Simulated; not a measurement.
# MnPt3: tests of the settings, part 2 of 2

Aim, for MnPt3: see how the SCF method moves the results.

DFT PBEsol, scalar-relativistic, plane waves, PAW. The steps go on from the part before.

### 5 SCF method set to direct-min

input.yaml

```yaml
crystal:
  lattice:
    - [3.897, 0.0, 0.0]
    - [0.0, 3.897, 0.0]
    - [0.0, 0.0, 3.897]
  atoms:
    - { symbol: Mn, position: [0.0, 0.0, 0.0], spin: 4.11 }
    - { symbol: Pt, position: [0.0, 0.5, 0.5], spin: 0.16 }
    - { symbol: Pt, position: [0.5, 0.0, 0.5], spin: 0.16 }
    - { symbol: Pt, position: [0.5, 0.5, 0.0], spin: 0.16 }
basis:
  ecutwfc: 420
kpoints:
  mp_grid: { grid: [12, 12, 12] }
hamiltonian:
  xc: pbesol
scf:
  occupations: { method: gaussian, width: 0.1 }
  algorithm: direct_min
output:
  forces: true
  stress: true
  eigenvalues: true
  populations: true
magnetization:
  spin_polarized: true
```

The run is started by

```bash
> dft run input.yaml --threads 1 --pin off --max-ram 2560MiB --backend cpu --events-out ev --progress --plain --runs-dir out
```

The log of the run:

```text
Warning: RAYON_NUM_THREADS=1 ignored (pool sized by the plan → 1); use --threads N
Engine: dft, x86_64-unknown-linux-gnu
Pseudopotentials: kind: paw
Pseudopotential: Mn, paw, valence charge 15, recommended cutoff 420 eV (normal), Mn.paw
Pseudopotential: Pt, paw, valence charge 18, recommended cutoff 420 eV (normal), Pt.paw
Functional definition: PBEsol
  exchange = pbesol_x
  correlation = pbesol_c
Crystal: 4 atoms, lattice volume = 59.182 Å³
Basis set: ecut = 420 eV, 1189 PW (Γ), exchange–correlation on 54×54×54 points (8 copies of the dense FFT grid, shifted against one another)
Bands: 45, of which v1, the nominal top of the filled ones, is band 35 counted from 1 (34 counted from 0)
Symmetry: 48 space group operations
Space group: Pm-3m (ITA 221), of the structure as read, at distance tolerance 3.9e-5 Å
Magnetic group: BNS 221.92 (UNI 1594), of the structure as read, at distance tolerance 3.9e-5 Å
k-points: 84 of 1728
Non-local potential: Mn, projectors of the file, l = 0: 3, l = 1: 2, l = 2: 3, l = 3: 1
Non-local potential: Pt, projectors of the file, l = 0: 3, l = 1: 2, l = 2: 2, l = 3: 1
PAW form: soft (Blöchl's): semilocal exchange-correlation on the pseudo side does not see the compensation charge
PAW frozen core: Mn, regenerated for the run's functional, and the local potential with it (the file was generated under x = pbe(κ = 0.804, μ = 0.2195149727645171), c = pbe(β = 0.06672455060314922))
PAW frozen core: Pt, regenerated for the run's functional, and the local potential with it (the file was generated under x = pbe(κ = 0.804, μ = 0.2195149727645171), c = pbe(β = 0.06672455060314922))
PAW one-centre angular grid: Mn, 590 points (default); XC on 64 Gauss nodes
PAW one-centre angular grid: Pt, 590 points (default); XC on 64 Gauss nodes
Initial density: superposition of atomic densities (chi_scale 0.1, normalization cell, long waves kept (reshape's long-wave potential 0.00 eV rms))
Starting moments: Σ|m| = 4.59 μB on 4 of 4 sites
Initial wavefunctions: pseudopotential atomic-orbital guess
Functional: x = pbesol(κ = 0.804, μ = 0.12345679012345678), c = pbesol(β = 0.046)
iter 1 solved again at ethr=2.70e-2 eV; its pass at ethr=1.00e-1 eV (dr2=1.86e1 eV) is discarded
SCF iter   1: F=—  HF=-41022.824116 eV  |F-HF|=—  |Δ(HF+E_count)|=         —  Δρ=7.90e-2 (↑7.08e-2 ↓7.90e-2)  dr2=1.87e1  dr2_m=4.10e-2  M=4.293 μB ∫|m|=4.376 μB  β_m=0.30  ethr=2.70e-2  ⟨swp⟩=2.1  Hψ=36233  notcnv=0
Mixer restart at iter 1: flushing history
preconditioner: auto → Kerker (q_TF=auto, 2.799 Å⁻¹)  [metal: Δε(μ)=0.015 eV  Ē_g=9.238 eV  σ=0.100 eV  W_gap=0.08  n_scr=26 (ndim 8)  ℏωp=29.4 eV  f_vac=0.000  D(μ)=2.71/eV (n_scr^D=26)]
spin=Collinear: Kerker preconditioning applied to the charge; magnetization (m = ρ↑ − ρ↓) channel mixes plain (no charge-response kernel on spin).
SCF iter   2: F=—  HF=-41022.380818 eV  |F-HF|=—  |Δ(HF+E_count)|=   4.43e-1  Δρ=5.11e-2 (↑4.13e-2 ↓5.11e-2)  dr2=8.06e0  dr2_m=1.80e-2  M=4.255 μB ∫|m|=4.368 μB  β_m=0.52  ethr=2.70e-2  ⟨swp⟩=2.0  Hψ=15121  notcnv=0  defer=1
iter 3 solved again at ethr=9.44e-4 eV; its pass at ethr=1.17e-2 eV (dr2=6.51e-1 eV) is discarded
SCF iter   3: F=—  HF=-41021.473953 eV  |F-HF|=—  |Δ(HF+E_count)|=   9.07e-1  Δρ=1.24e-2 (↑1.11e-2 ↓1.24e-2)  dr2=6.72e-1  dr2_m=1.44e-3  M=4.239 μB ∫|m|=4.412 μB  ethr=9.44e-4  ⟨swp⟩=2.4  Hψ=33466  notcnv=0  defer=2
Mixer restart at iter 3: flushing history
SCF iter   4: F=—  HF=-41021.475806 eV  |F-HF|=—  |Δ(HF+E_count)|=   1.85e-3  Δρ=1.01e-2 (↑1.01e-2 ↓2.41e-3)  dr2=5.14e-2  dr2_m=1.05e-2  M=4.230 μB ∫|m|=4.430 μB  ethr=9.44e-4  ⟨swp⟩=3.9  Hψ=18048  notcnv=0  defer=44
Mixer restart at iter 4: flushing history
SCF iter   5: F=—  HF=-41021.457294 eV  |F-HF|=—  |Δ(HF+E_count)|=   1.85e-2  Δρ=1.80e-3 (↑1.80e-3 ↓1.32e-3)  dr2=5.47e-3  dr2_m=2.55e-4  M=4.201 μB ∫|m|=4.403 μB  ethr=7.45e-5  ⟨swp⟩=3.2  Hψ=15626  notcnv=0  defer=14
Mixer restart at iter 5: flushing history
SCF iter   6: F=—  HF=-41021.456070 eV  |F-HF|=—  |Δ(HF+E_count)|=   1.22e-3  Δρ=8.99e-4 (↑8.99e-4 ↓7.73e-4)  dr2=1.32e-3  dr2_m=3.47e-5  M=4.196 μB ∫|m|=4.402 μB  ethr=7.92e-6  ⟨swp⟩=3.0  Hψ=18434  notcnv=0  defer=4
SCF iter   7: F=—  HF=-41021.455614 eV  |F-HF|=—  |Δ(HF+E_count)|=   4.56e-4  Δρ=4.89e-5 (↑4.89e-5 ↓3.43e-5)  dr2=2.26e-6  dr2_m=3.52e-7  M=4.195 μB ∫|m|=4.400 μB  ethr=1.92e-6  ⟨swp⟩=2.0  Hψ=13422  notcnv=0  defer=2
Mixer restart at iter 7: flushing history
SCF iter   8: F=—  HF=-41021.455615 eV  |F-HF|=—  |Δ(HF+E_count)|=   1.09e-6  Δρ=4.95e-6 (↑3.96e-6 ↓4.95e-6)  dr2=2.40e-8  dr2_m=2.68e-9  M=4.194 μB ∫|m|=4.399 μB  β_m=0.52  ethr=3.28e-9  ⟨swp⟩=4.1  Hψ=18065  notcnv=0
SCF iter   9: F=-41021.455615 eV  HF=-41021.455615 eV  |F-HF|=9.15e-9  |Δ(HF+E_count)|=   1.08e-9  Δρ=2.37e-6 (↑1.65e-6 ↓2.37e-6)  dr2=1.02e-8  dr2_m=6.98e-10  M=4.194 μB ∫|m|=4.399 μB  ethr=3.48e-11  ⟨swp⟩=3.2  Hψ=16527  notcnv=0
SCF 1 converged in 9 iterations: F = -41021.455615 eV  dr2 = 1.02e-8
  Residual-converged pass: ⟨swp⟩=2.3  Hψ=12740  notcnv=0  max |occ|·‖R‖ = 6.5e-6 eV (tolerance 6.7e-6 eV)  dr2=1.02e-8  dr2_m=7.09e-10  dr2_onsite=3.48e-9  max |Δocc| = 1.8e-9
the search or the solves at the SCF's close seem to have found levels that the self-consistency loop had missed (the run counts 1). By its estimate they hold under 1e-12 electrons; where the run keeps them, the occupations were computed again with them
SCF converged after 9 iterations
Magnetization: 4.1937 μB (36.5969 up, 32.4031 down)
Absolute magnetization: 4.4008 μB (∫|ρ↑−ρ↓|, with the PAW one-centre terms)
Spin contamination: 0.2153 ħ² per cell (⟨S²⟩ above its minimum at these occupations)
Per-site moments (μB) at R_I (Å): [(3.734347339367019, 1.1366829895921402), (0.14519850832403525, 1.1366829895921402), (0.14519850832403577, 1.1366829895921402), (0.14519850832403527, 1.1366829895921402)]
Free energy (F): -41021.455615 eV
Harris-Foulkes:  -41021.455615 eV  (|F-HF|=9.15e-9)
Internal energy: -41021.440165 eV  (E = F + TS)
E sigma→0 (E₀):  -41021.447890 eV
Entropy (-TS):   -0.015450 eV (-3.862 meV/atom)
Fermi energy:    21.340783 eV
--- Per-component energies (eV) ---
  E_band       = -636.672091
  E_kinetic    = 2215.027248
  E_local      = -6253.636470  (includes V_loc(G=0)·N_el)
  E_nonlocal   = 855.643527
  E_hartree    = 2386.717924
  E_xc         = -893.666124
  E_vxc        = -1051.991631  (∫ρ·V_xc dr)
  E_paw        = -29222.225575  (= ΣΔE_a)
  E_vpaw       = -1175.153831  (= ΣTr[D̂ρ^β])
  E_aug_tail   = 0.000526  (compensation charges beyond the density's cutoff)
  E_ewald      = -10110.331814
  E_core_change = 1.030594  (= ΣΔE_core)
  E_smearing   = -0.015450  (= −TS)
  E_closure    = 0.000000  (closes the sum)
  Σ components = -41021.455615   (vs F -41021.455615, Δ=0.00e0)
--- Forces (eV/Å), atoms counted from 1 ---
  atom   1  Mn     0.00000000    -0.00000000    -0.00000000
  atom   2  Pt     0.00000000    -0.00000000     0.00000000
  atom   3  Pt     0.00000000    -0.00000000    -0.00000000
  atom   4  Pt     0.00000000    -0.00000000     0.00000000
  max |Σ_I F_I| component: 9.05e-29 eV/Å
--- Stress (GPa, compression-positive) ---
       -4.429172      -0.000000       0.000000
       -0.000000      -4.429172       0.000000
        0.000000       0.000000      -4.429172
  P = ⅓ Tr σ = -4.4292 GPa (-44.292 kbar)
--- Band table (eV; the first three rows and the last of 168) ---
  k-point 0 ↑: bands = ["-77.2110", "-77.1746", "-77.1746", "-59.3590", "-31.5693", "-31.5693", "-31.5693", "-31.3294", "-31.3294", "-31.3294", "-31.2271", "-31.2271", "-31.2271", "-28.2186", "-28.2186", "-28.2186", "11.4913", "14.3214", "14.9350", "14.9350", "15.1433", "15.1433", "15.1433", "17.9897", "17.9897", "17.9897", "19.7562", "19.7562", "20.9776", "20.9776", "21.1796", "21.1796", "21.1796", "21.4557", "21.9173", "21.9173", "21.9173", "23.0447", "23.0447", "23.0447", "29.7177", "29.7177", "31.4837", "32.3179", "32.3179"]
  k-point 1 ↑: bands = ["-77.2105", "-77.1751", "-77.1746", "-59.3590", "-31.5660", "-31.5660", "-31.5637", "-31.3303", "-31.3303", "-31.3296", "-31.2331", "-31.2294", "-31.2294", "-28.2191", "-28.2188", "-28.2188", "11.5821", "14.3803", "14.9625", "15.0075", "15.1766", "15.1967", "15.1967", "17.9369", "18.0264", "18.0264", "19.7024", "19.7755", "20.8896", "20.8896", "20.8908", "20.9433", "21.1787", "21.3749", "21.5579", "21.5579", "21.9175", "22.6037", "23.6467", "23.6467", "29.6619", "29.9012", "31.5931", "32.3743", "32.3743"]
  k-point 2 ↑: bands = ["-77.2089", "-77.1767", "-77.1746", "-59.3590", "-31.5566", "-31.5566", "-31.5473", "-31.3332", "-31.3332", "-31.3302", "-31.2505", "-31.2359", "-31.2359", "-28.2205", "-28.2193", "-28.2193", "11.8499", "14.5479", "15.0363", "15.2184", "15.2743", "15.3562", "15.3562", "17.7867", "18.1342", "18.1342", "19.5449", "19.8321", "20.1514", "20.1514", "20.6462", "20.8181", "21.1581", "21.1581", "21.1651", "21.1762", "21.5847", "21.9182", "24.6666", "24.6666", "29.5074", "29.8141", "32.2898", "32.2898", "32.5672"]
  k-point 83 ↓: bands = ["-77.0888", "-77.0888", "-77.0888", "-55.3234", "-31.5954", "-31.3854", "-31.3854", "-31.3854", "-31.1602", "-31.1602", "-31.0909", "-31.0909", "-31.0909", "-24.2624", "-24.2624", "-24.2624", "14.6497", "14.6497", "14.6497", "14.8360", "17.5530", "17.5530", "17.5530", "18.5682", "18.5682", "18.5682", "19.3289", "19.3289", "20.8951", "20.9781", "20.9781", "20.9781", "21.5938", "21.5938", "21.5938", "23.2940", "23.2940", "23.2940", "23.6858", "23.6858", "27.2944", "27.2944", "27.2944", "29.6522", "36.1003"]
--- Löwdin populations: 4 sites ---
  site symbol       q [e]    m [muB]
     0     Mn     14.4670     3.8383
     1     Pt     17.9534     0.1383
     2     Pt     17.9534     0.1383
     3     Pt     17.9534     0.1383
  spilling = 0.009753 (of n_electrons = 69.000000)
```

Run time: 2.3 min. Hardware: 1 thread of Intel Xeon Platinum 8124M at 3.00GHz (Skylake/Cascade Lake), shared host; peak memory 1.4 GiB.

Read-out: -10255.3620 eV/atom at zero smearing, pressure -4.43 GPa and no gap on the mesh. Site moments in spheres: Mn +3.73, Pt +0.15 (×3) μB; cell moment 4.19 μB.

### 6 SCF method: davidson

Changes to input.yaml since step 5:

```diff
@@ -18,3 +18,3 @@
   occupations: { method: gaussian, width: 0.1 }
-  algorithm: direct_min
+  eigensolver: { kind: davidson }
 output:
```

The run is started by

```bash
> dft run input.yaml --threads 1 --pin off --max-ram 2560MiB --backend cpu --events-out ev --progress --plain --runs-dir out
```

The log of the run:

```text
Warning: RAYON_NUM_THREADS=1 ignored (pool sized by the plan → 1); use --threads N
[... 7 set-up lines as earlier in the session ...]
Crystal: 4 atoms, lattice volume = 59.182 Å³
Basis set: ecut = 420 eV, 1189 PW (Γ), exchange–correlation on 54×54×54 points (8 copies of the dense FFT grid, shifted against one another)
Bands: 45, of which v1, the nominal top of the filled ones, is band 35 counted from 1 (34 counted from 0)
[... 2 set-up lines as earlier in the session ...]
Magnetic group: BNS 221.92 (UNI 1594), of the structure as read, at distance tolerance 3.9e-5 Å
k-points: 84 of 1728
[... 8 set-up lines as earlier in the session ...]
Starting moments: Σ|m| = 4.59 μB on 4 of 4 sites
[... 2 set-up lines as earlier in the session ...]
iter 1 solved again at ethr=2.70e-2 eV; its pass at ethr=1.00e-1 eV (dr2=1.86e1 eV) is discarded
SCF iter   1: F=—  HF=-41022.824116 eV  |F-HF|=—  |Δ(HF+E_count)|=         —  Δρ=7.90e-2 (↑7.08e-2 ↓7.90e-2)  dr2=1.87e1  dr2_m=4.10e-2  M=4.293 μB ∫|m|=4.376 μB  β_m=0.30  ethr=2.70e-2  ⟨swp⟩=2.1  Hψ=36233  notcnv=0
Mixer restart at iter 1: flushing history
preconditioner: auto → Kerker (q_TF=auto, 2.799 Å⁻¹)  [metal: Δε(μ)=0.015 eV  Ē_g=9.238 eV  σ=0.100 eV  W_gap=0.08  n_scr=26 (ndim 8)  ℏωp=29.4 eV  f_vac=0.000  D(μ)=2.71/eV (n_scr^D=26)]
spin=Collinear: Kerker preconditioning applied to the charge; magnetization (m = ρ↑ − ρ↓) channel mixes plain (no charge-response kernel on spin).
SCF iter   2: F=—  HF=-41022.380817 eV  |F-HF|=—  |Δ(HF+E_count)|=   4.43e-1  Δρ=5.11e-2 (↑4.13e-2 ↓5.11e-2)  dr2=8.06e0  dr2_m=1.80e-2  M=4.255 μB ∫|m|=4.368 μB  β_m=0.52  ethr=2.70e-2  ⟨swp⟩=2.0  Hψ=15121  notcnv=0  defer=1
iter 3 solved again at ethr=9.44e-4 eV; its pass at ethr=1.17e-2 eV (dr2=6.51e-1 eV) is discarded
SCF iter   3: F=—  HF=-41021.473951 eV  |F-HF|=—  |Δ(HF+E_count)|=   9.07e-1  Δρ=1.24e-2 (↑1.11e-2 ↓1.24e-2)  dr2=6.72e-1  dr2_m=1.44e-3  M=4.239 μB ∫|m|=4.412 μB  β_m=0.59  ethr=9.44e-4  ⟨swp⟩=2.4  Hψ=33466  notcnv=0  defer=2
SCF iter   4: F=—  HF=-41021.321095 eV  |F-HF|=—  |Δ(HF+E_count)|=   1.53e-1  Δρ=9.82e-3 (↑9.40e-3 ↓9.82e-3)  dr2=1.37e-1  dr2_m=9.96e-4  M=4.216 μB ∫|m|=4.408 μB  β_m=0.79  ethr=9.44e-4  ⟨swp⟩=4.0  Hψ=17472  notcnv=0  defer=37
SCF iter   5: F=—  HF=-41021.443416 eV  |F-HF|=—  |Δ(HF+E_count)|=   1.22e-1  Δρ=5.03e-3 (↑1.40e-3 ↓5.03e-3)  dr2=1.88e-2  dr2_m=2.66e-3  M=4.202 μB ∫|m|=4.401 μB  β_m=0.90  ethr=1.98e-4  ⟨swp⟩=3.1  Hψ=18432  notcnv=0  defer=11
SCF iter   6: F=—  HF=-41021.455892 eV  |F-HF|=—  |Δ(HF+E_count)|=   1.25e-2  Δρ=1.22e-3 (↑1.22e-3 ↓6.40e-4)  dr2=7.33e-4  dr2_m=2.51e-4  M=4.196 μB ∫|m|=4.401 μB  β_m=0.95  ethr=2.72e-5  ⟨swp⟩=3.6  Hψ=18142  notcnv=0  defer=6
SCF iter   7: F=—  HF=-41021.455651 eV  |F-HF|=—  |Δ(HF+E_count)|=   2.41e-4  Δρ=3.40e-4 (↑1.98e-4 ↓3.40e-4)  dr2=2.54e-4  dr2_m=3.68e-6  M=4.195 μB ∫|m|=4.399 μB  β_m=0.97  ethr=1.06e-6  ⟨swp⟩=3.2  Hψ=17159  notcnv=0  defer=2
SCF iter   8: F=—  HF=-41021.455612 eV  |F-HF|=—  |Δ(HF+E_count)|=   3.84e-5  Δρ=5.58e-5 (↑5.48e-5 ↓5.58e-5)  dr2=7.98e-6  dr2_m=1.93e-7  M=4.194 μB ∫|m|=4.399 μB  β_m=0.99  ethr=3.68e-7  ⟨swp⟩=2.9  Hψ=14270  notcnv=0  defer=3
SCF iter   9: F=—  HF=-41021.455615 eV  |F-HF|=—  |Δ(HF+E_count)|=   2.33e-6  Δρ=4.08e-5 (↑4.08e-5 ↓7.94e-6)  dr2=1.07e-6  dr2_m=2.35e-7  M=4.194 μB ∫|m|=4.399 μB  β_m=0.91  ethr=1.16e-8  ⟨swp⟩=3.2  Hψ=16410  notcnv=0
SCF iter  10: F=—  HF=-41021.455615 eV  |F-HF|=—  |Δ(HF+E_count)|=   1.40e-7  Δρ=1.15e-5 (↑1.15e-5 ↓2.66e-6)  dr2=1.19e-7  dr2_m=1.31e-8  M=4.194 μB ∫|m|=4.399 μB  β_m=0.96  ethr=1.55e-9  ⟨swp⟩=2.6  Hψ=13613  notcnv=0  defer=1
SCF iter  11: F=-41021.455615 eV  HF=-41021.455615 eV  |F-HF|=7.46e-9  |Δ(HF+E_count)|=   2.12e-8  Δρ=2.10e-6 (↑1.72e-6 ↓2.10e-6)  dr2=9.40e-9  dr2_m=8.01e-11  M=4.194 μB ∫|m|=4.399 μB  ethr=1.73e-10  ⟨swp⟩=3.3  Hψ=14833  notcnv=0  defer=1
SCF 1 converged in 11 iterations: F = -41021.455615 eV  dr2 = 9.40e-9
  Residual-converged pass: ⟨swp⟩=2.6  Hψ=13744  notcnv=0  max |occ|·‖R‖ = 6.6e-6 eV (tolerance 6.7e-6 eV)  dr2=9.39e-9  dr2_m=8.28e-11  dr2_onsite=1.37e-9  max |Δocc| = 2.9e-9
the search or the solves at the SCF's close seem to have found levels that the self-consistency loop had missed (the run counts 2). By its estimate they hold under 1e-12 electrons; where the run keeps them, the occupations were computed again with them
SCF converged after 11 iterations
Magnetization: 4.1937 μB (36.5968 up, 32.4032 down)
Absolute magnetization: 4.4007 μB (∫|ρ↑−ρ↓|, with the PAW one-centre terms)
Spin contamination: 0.2153 ħ² per cell (⟨S²⟩ above its minimum at these occupations)
Per-site moments (μB) at R_I (Å): [(3.7343523394213847, 1.1366829895921402), (0.14518277552580816, 1.1366829895921402), (0.14518277552580727, 1.1366829895921402), (0.14518277552580813, 1.1366829895921402)]
Free energy (F): -41021.455615 eV
Harris-Foulkes:  -41021.455615 eV  (|F-HF|=7.46e-9)
Internal energy: -41021.440165 eV  (E = F + TS)
E sigma→0 (E₀):  -41021.447890 eV
Entropy (-TS):   -0.015450 eV (-3.862 meV/atom)
Fermi energy:    21.340754 eV
--- Per-component energies (eV) ---
  E_band       = -636.673171
  E_kinetic    = 2215.029101
  E_local      = -6253.637998  (includes V_loc(G=0)·N_el)
  E_nonlocal   = 855.643593
  E_hartree    = 2386.718297
  E_xc         = -893.666537
  E_vxc        = -1051.992152  (∫ρ·V_xc dr)
  E_paw        = -29222.225926  (= ΣΔE_a)
  E_vpaw       = -1175.153508  (= ΣTr[D̂ρ^β])
  E_aug_tail   = 0.000526  (compensation charges beyond the density's cutoff)
  E_ewald      = -10110.331814
  E_core_change = 1.030594  (= ΣΔE_core)
  E_smearing   = -0.015450  (= −TS)
  E_closure    = -0.000000  (closes the sum)
  Σ components = -41021.455615   (vs F -41021.455615, Δ=0.00e0)
--- Forces (eV/Å), atoms counted from 1 ---
  atom   1  Mn    -0.00000000     0.00000000     0.00000000
  atom   2  Pt     0.00000000     0.00000000    -0.00000000
  atom   3  Pt     0.00000000    -0.00000000     0.00000000
  atom   4  Pt    -0.00000000     0.00000000    -0.00000000
  max |Σ_I F_I| component: 7.15e-29 eV/Å
--- Stress (GPa, compression-positive) ---
       -4.428923       0.000000       0.000000
        0.000000      -4.428923       0.000000
        0.000000       0.000000      -4.428923
  P = ⅓ Tr σ = -4.4289 GPa (-44.289 kbar)
--- Band table (eV; the first three rows and the last of 168) ---
  k-point 0 ↑: bands = ["-77.2111", "-77.1746", "-77.1746", "-59.3589", "-31.5693", "-31.5693", "-31.5693", "-31.3294", "-31.3294", "-31.3294", "-31.2271", "-31.2271", "-31.2271", "-28.2185", "-28.2185", "-28.2185", "11.4913", "14.3213", "14.9350", "14.9350", "15.1433", "15.1433", "15.1433", "17.9897", "17.9897", "17.9897", "19.7562", "19.7562", "20.9776", "20.9776", "21.1797", "21.1797", "21.1797", "21.4557", "21.9172", "21.9172", "21.9172", "23.0447", "23.0447", "23.0447", "29.7177", "29.7177", "31.4837", "32.3179", "32.3179"]
  k-point 1 ↑: bands = ["-77.2105", "-77.1752", "-77.1746", "-59.3589", "-31.5660", "-31.5660", "-31.5637", "-31.3303", "-31.3303", "-31.3297", "-31.2331", "-31.2295", "-31.2295", "-28.2190", "-28.2187", "-28.2187", "11.5821", "14.3802", "14.9625", "15.0075", "15.1766", "15.1967", "15.1967", "17.9369", "18.0264", "18.0264", "19.7024", "19.7756", "20.8896", "20.8896", "20.8908", "20.9433", "21.1787", "21.3749", "21.5579", "21.5579", "21.9175", "22.6037", "23.6467", "23.6467", "29.6618", "29.9012", "31.5931", "32.3743", "32.3743"]
  k-point 2 ↑: bands = ["-77.2089", "-77.1768", "-77.1746", "-59.3589", "-31.5566", "-31.5566", "-31.5474", "-31.3332", "-31.3332", "-31.3303", "-31.2506", "-31.2359", "-31.2359", "-28.2204", "-28.2192", "-28.2192", "11.8499", "14.5479", "15.0364", "15.2184", "15.2742", "15.3562", "15.3562", "17.7867", "18.1342", "18.1342", "19.5449", "19.8321", "20.1514", "20.1514", "20.6462", "20.8181", "21.1581", "21.1581", "21.1651", "21.1762", "21.5847", "21.9181", "24.6666", "24.6666", "29.5074", "29.8141", "32.2898", "32.2898", "32.5672"]
  k-point 83 ↓: bands = ["-77.0888", "-77.0888", "-77.0888", "-55.3233", "-31.5954", "-31.3854", "-31.3854", "-31.3854", "-31.1602", "-31.1602", "-31.0910", "-31.0910", "-31.0910", "-24.2623", "-24.2623", "-24.2623", "14.6496", "14.6496", "14.6496", "14.8360", "17.5529", "17.5529", "17.5529", "18.5682", "18.5682", "18.5682", "19.3289", "19.3289", "20.8951", "20.9781", "20.9781", "20.9781", "21.5937", "21.5937", "21.5937", "23.2940", "23.2940", "23.2940", "23.6859", "23.6859", "27.2944", "27.2944", "27.2944", "29.6522", "36.1003"]
--- Löwdin populations: 4 sites ---
  site symbol       q [e]    m [muB]
     0     Mn     14.4669     3.8383
     1     Pt     17.9534     0.1383
     2     Pt     17.9534     0.1383
     3     Pt     17.9534     0.1383
  spilling = 0.009753 (of n_electrons = 69.000000)
```

It took 36 s on 1 thread of Intel Xeon Platinum 8124M at 3.00GHz (Skylake/Cascade Lake), shared host; peak memory 0.56 GiB.

Result: -10255.3620 eV/atom at zero smearing, pressure -4.43 GPa and no gap on the mesh. Site moments in spheres: Mn +3.73, Pt +0.15 (×3) μB; cell moment 4.19 μB.

### 7 The sweep of the SCF method side by side

Broyden and MSR1 are mixers and start from plain atomic densities here; direct minimisation and the Davidson eigensolver start from the program's default start, so the two pairs are not like for like.

```
SCF method  converged  SCF cycles  energy above the lowest (meV/atom)  CPU time
   broyden        yes          16                                0.00      33 s
      msr1        yes          12                                0.00      25 s
direct-min        yes           9                                0.00   2.3 min
  davidson        yes          11                                0.00      36 s
```

Times: CPU seconds on a shared machine, a rough guide.

Residual dr2 (eV) at cycles 1, 3, 5 and 9:

```
SCF method        1        3        5        9
   broyden  4.0e+01  1.5e+00  2.7e-02  6.9e-05
      msr1  4.0e+01  1.6e+00  4.4e-02  2.4e-04
direct-min  1.9e+01  6.7e-01  5.5e-03  1.0e-08
  davidson  1.9e+01  6.7e-01  1.9e-02  1.1e-06
```

### 8 Summary of results

What follows sums up all 2 parts.

| quantity | value |
| --- | --- |
| fewest cycles, SCF method | 9 with direct-min |

For the SCF method, the fewest cycles, 9, come with direct-min; the most, 16, with broyden. Cycles differ in cost: the least time, 25 s, goes to msr1, and the two pairs had different starts. The converged energies agree, as they must where the state is the same. The runs treat Pt without spin-orbit coupling.
